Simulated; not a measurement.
# Sn: electronic structure by full-potential LAPW

What does full-potential LAPW give for the pressure and electronic structure of Sn? One choice departs from the usual set-up: all sphere radii typed as 1.336 Å.

Program: an electronic-structure code. Level of theory: DFT, PBE, all-electron LAPW, scalar-relativistic. These are calculated values, not measurements.

1 further run of the same task is left out (it didn't finish).

### Step 1. The starting structure

Symmetry: I4/mmm, No. 139, tetragonal system. The conventional cell has a = 3.182 Å, b = 3.182 Å, c = 5.831 Å, α = 90.00°, β = 90.00°, γ = 90.00°. Around Sn (site symmetry 4/mmm) lie 4 Sn at 3.18 Å.

As a file:

```xyz
1
Lattice="-1.5908 1.5908 2.9156 1.5908 -1.5908 2.9156 1.5908 1.5908 -2.9156" Properties=species:S:1:pos:R:3 pbc="T T T"
Sn    0.0000    0.0000    0.0000
```

The geometry is a database entry used as it stands. It may stem from high pressure or temperature, or be incomplete, so it serves as a test cell.

### Step 2. Full-potential LAPW

File input.yaml:

```yaml
crystal:
  lattice:
    - [-1.59075, 1.59075, 2.91565]
    - [1.59075, -1.59075, 2.91565]
    - [1.59075, 1.59075, -2.91565]
  atoms:
    - { symbol: Sn, position: [0.0, 0.0, 0.0] }
kpoints:
  mp_grid: { grid: [15, 15, 18] }
scf:
  occupations: { method: fermi_dirac, width: 0.08 }
hamiltonian:
  xc: pbe
  pseudopotentials:
    kind: all_electron
    lapw: { basis_error: 0.00025, muffin_tin_radii: { Sn: 1.336 } }
output:
  forces: true
  stress: true
  eigenvalues: true
```

The log of the run:

```text
Warning: crystal.symmetry: narrowed to the stabiliser of the k-point mesh — unitary ops 16 → 4; excluded 12 operations that carry a point of the 15×15×18 mesh (shift [0, 0, 0]) off the mesh (the run samples exactly the mesh kpoints.mp_grid names, as under crystal.symmetry.detect: false, and its converged state has the mesh's symmetry, not the crystal's; ε∞, the Born charges and the force constants of a linear response (`dielectric:` by the response, `phonons.method: dfpt`) are averaged over those of the crystal's operations that the state keeps within a tolerance, where `mesh_tensors`, `unaveraged_element` or `gamma_mean_max_change_ev_ang2` stands beside them; a row that `dielectric.field_direction` solves alone is averaged likewise, with nothing beside; a Γ-centred mesh of equal divisions is mapped onto itself by every operation and keeps the whole group, as does a half-shifted one under kpoints.further_shifts: images)
LAPW: plane waves up to 9.332 Å⁻¹, error target 2.5e-4 eV per atom; small_component_spin mean_spin; Sn in spheres of 1.336 Å, 22 of its electrons in bands, Dirac shells []
Engine: dft
Pseudopotentials: kind: all_electron
Pseudopotential: Sn, LAPW, valence charge 22, Koelling and Harmon's equation, gaussian nucleus
Functional definition: PBE
  parameter kappa = 0.804
  parameter beta = 0.06672455060314922
  exchange = pbe_x(kappa = kappa, mu = beta*pi^2/3)
  correlation = pbe_c(beta = beta)
Crystal: 1 atoms, lattice volume = 29.512 Å³
Basis set: ecut = 331.7880554278039 eV, 413 PW (Γ), FFT grids on a1+a3, a2+a3, a3, exchange–correlation at level 2
Bands: 15, of which v1, the nominal top of the filled ones, is band 11 counted from 1 (10 counted from 0)
Symmetry: 4 space group operations
k-points: 1088 of 4050
Non-local potential: Sn, projectors of the file, none
Initial density: superposition of atomic densities (chi_scale 0.1, normalization cell)
Initial wavefunctions: plane waves of lowest kinetic energy (no species holds an atomic orbital)
Functional: x = pbe(κ = 0.804, μ = 0.2195149727645171), c = pbe(β = 0.06672455060314922)
iter 1 solved again at ethr=1.22e-4 eV; its pass at ethr=1.00e-1 eV (dr2=2.69e-2 eV) is discarded
SCF iter   1: F=—  HF=-168089.348069 eV  |F-HF|=—  |Δ(HF+E_count)|=         —  Δρ=9.12e-3  dr2=2.72e-2  ethr=1.22e-4  ⟨swp⟩=3.0  Hψ=113713  notcnv=0
preconditioner: auto → Kerker (q_TF=auto, 2.598 Å⁻¹)  [metal: Δε(μ)=0.003 eV  Ē_g=22.585 eV  σ=0.080 eV  W_gap=0.01  n_scr=10 (ndim 8)  ℏωp=25.6 eV  f_vac=0.000  D(μ)=0.64/eV (n_scr^D=0)]
SCF iter   2: F=—  HF=-168089.337636 eV  |F-HF|=—  |Δ(HF+E_count)|=   1.04e-2  Δρ=5.97e-3  dr2=1.24e-2  ethr=1.22e-4  ⟨swp⟩=2.0  Hψ=43779  notcnv=0
SCF iter   3: F=—  HF=-168089.336274 eV  |F-HF|=—  |Δ(HF+E_count)|=   1.36e-3  Δρ=2.91e-3  dr2=3.27e-3  ethr=5.61e-5  ⟨swp⟩=2.0  Hψ=43783  notcnv=0
SCF iter   4: F=—  HF=-168089.335926 eV  |F-HF|=—  |Δ(HF+E_count)|=         —  Δρ=9.43e-4  dr2=3.78e-4  ethr=1.49e-5  ⟨swp⟩=2.0  Hψ=43791  notcnv=0
the basis was enlarged: its passes take 83.0 KiB over the memory plan, 1 of 1 planned eigensolver slots
iter 5 solved again at ethr=6.80e-8 eV; its pass at ethr=1.72e-6 eV (dr2=1.50e-5 eV) is discarded
SCF iter   5: F=—  HF=-168089.336047 eV  |F-HF|=—  |Δ(HF+E_count)|=   1.21e-4  Δρ=2.00e-4  dr2=1.49e-5  ethr=6.80e-8  ⟨swp⟩=2.0  Hψ=76698  notcnv=0
SCF iter   6: F=—  HF=-168089.336049 eV  |F-HF|=—  |Δ(HF+E_count)|=   1.55e-6  Δρ=7.31e-5  dr2=2.31e-6  ethr=6.79e-8  ⟨swp⟩=2.0  Hψ=43784  notcnv=0
SCF iter   7: F=-168089.336048 eV  HF=-168089.336048 eV  |F-HF|=2.19e-8  |Δ(HF+E_count)|=   2.20e-7  Δρ=1.56e-5  dr2=8.07e-8  ethr=1.05e-8  ⟨swp⟩=2.0  Hψ=43795  notcnv=0
SCF 1 converged in 7 iterations: F = -168089.336048 eV  dr2 = 8.07e-8
SCF converged after 7 iterations
Free energy (F): -168089.336048 eV
Harris-Foulkes:  -168089.336048 eV  (|F-HF|=2.19e-8)
Internal energy: -168089.322545 eV  (E = F + TS)
E sigma→0 (E₀):  -168089.329297 eV
Entropy (-TS):   -0.013504 eV (-13.504 meV/atom)
Fermi energy:    12.412165 eV
--- Per-component energies (eV) ---
  E_band       = -730.176745
  E_kinetic    = 176782.365957
  E_xc         = -4497.072074
  E_electrostatic = -340374.616427  (all electrons and nuclei)
  E_smearing   = -0.013504  (= −TS)
  E_closure    = 0.000000  (closes the sum)
  E_atoms      = -168085.610346  (free atoms, spherical and without spin; not in F)
  Σ components = -168089.336048   (vs F -168089.336048, Δ=0.00e0)
  Basis errors (estimates in eV, not in F): energy 9.6e-5 per atom: plane waves 9.3e-5 (5.5e-5 summed), levels above the bands 1.7e-49, relativity 4.4e-8, radial functions 3.1e-6, core shells 1.8e-7; eigenvalues (radial functions only) 6.6e-5; not estimated: angular momenta, meshes, grids; target (lapw.basis_error) 2.5e-4; muffin-tin radii Sn 1.336 Å
--- Forces (eV/Å), atoms counted from 1 ---
  atom   1  Sn    -0.00000000    -0.00000000     0.00000000
  max |Σ_I F_I| component: 1.58e-30 eV/Å
--- Stress (GPa, compression-positive) ---
       -0.742126       0.055734      -0.008580
        0.055734      -0.742126      -0.008580
       -0.008580      -0.008580      -3.422707
  P = ⅓ Tr σ = -1.6357 GPa (-16.357 kbar)
--- Band table (eV; the first three rows and the last of 1088) ---
  k-point 0: bands = ["-117.0808", "-72.8825", "-72.8519", "-72.8516", "-9.2417", "-9.1566", "-9.0714", "-9.0712", "-8.9881", "1.8274", "18.1702", "19.6769", "19.6771", "22.9615", "23.4226"]
  k-point 1: bands = ["-117.0808", "-72.8825", "-72.8520", "-72.8517", "-9.2317", "-9.1524", "-9.0741", "-9.0712", "-8.9922", "1.9216", "18.0886", "19.0647", "19.2729", "22.7129", "23.0234"]
  k-point 2: bands = ["-117.0807", "-72.8825", "-72.8523", "-72.8520", "-9.2026", "-9.1405", "-9.0824", "-9.0708", "-9.0042", "2.2042", "17.8081", "17.8846", "18.3617", "21.5812", "22.5323"]
  k-point 1087: bands = ["-117.0807", "-72.8833", "-72.8521", "-72.8518", "-9.2621", "-9.1663", "-9.0110", "-9.0098", "-8.9771", "5.1878", "8.2229", "16.4126", "16.4547", "20.2938", "20.5827"]
```

It took 66 s on 1 thread, shared host.

This run gives: pressure -1.64 GPa; no gap.

### Step 3. Summary of results

| quantity | value |
| --- | --- |
| pressure | LAPW -1.64 GPa |
| gap (LAPW) | none |

In words: The pressure of -1.6 GPa pushes the cell to shrink, with the atoms held in place. Bands cross the Fermi level: the crystal is a metal at this level. The k mesh doesn't keep the crystal's whole symmetry, which leaves small spurious terms.
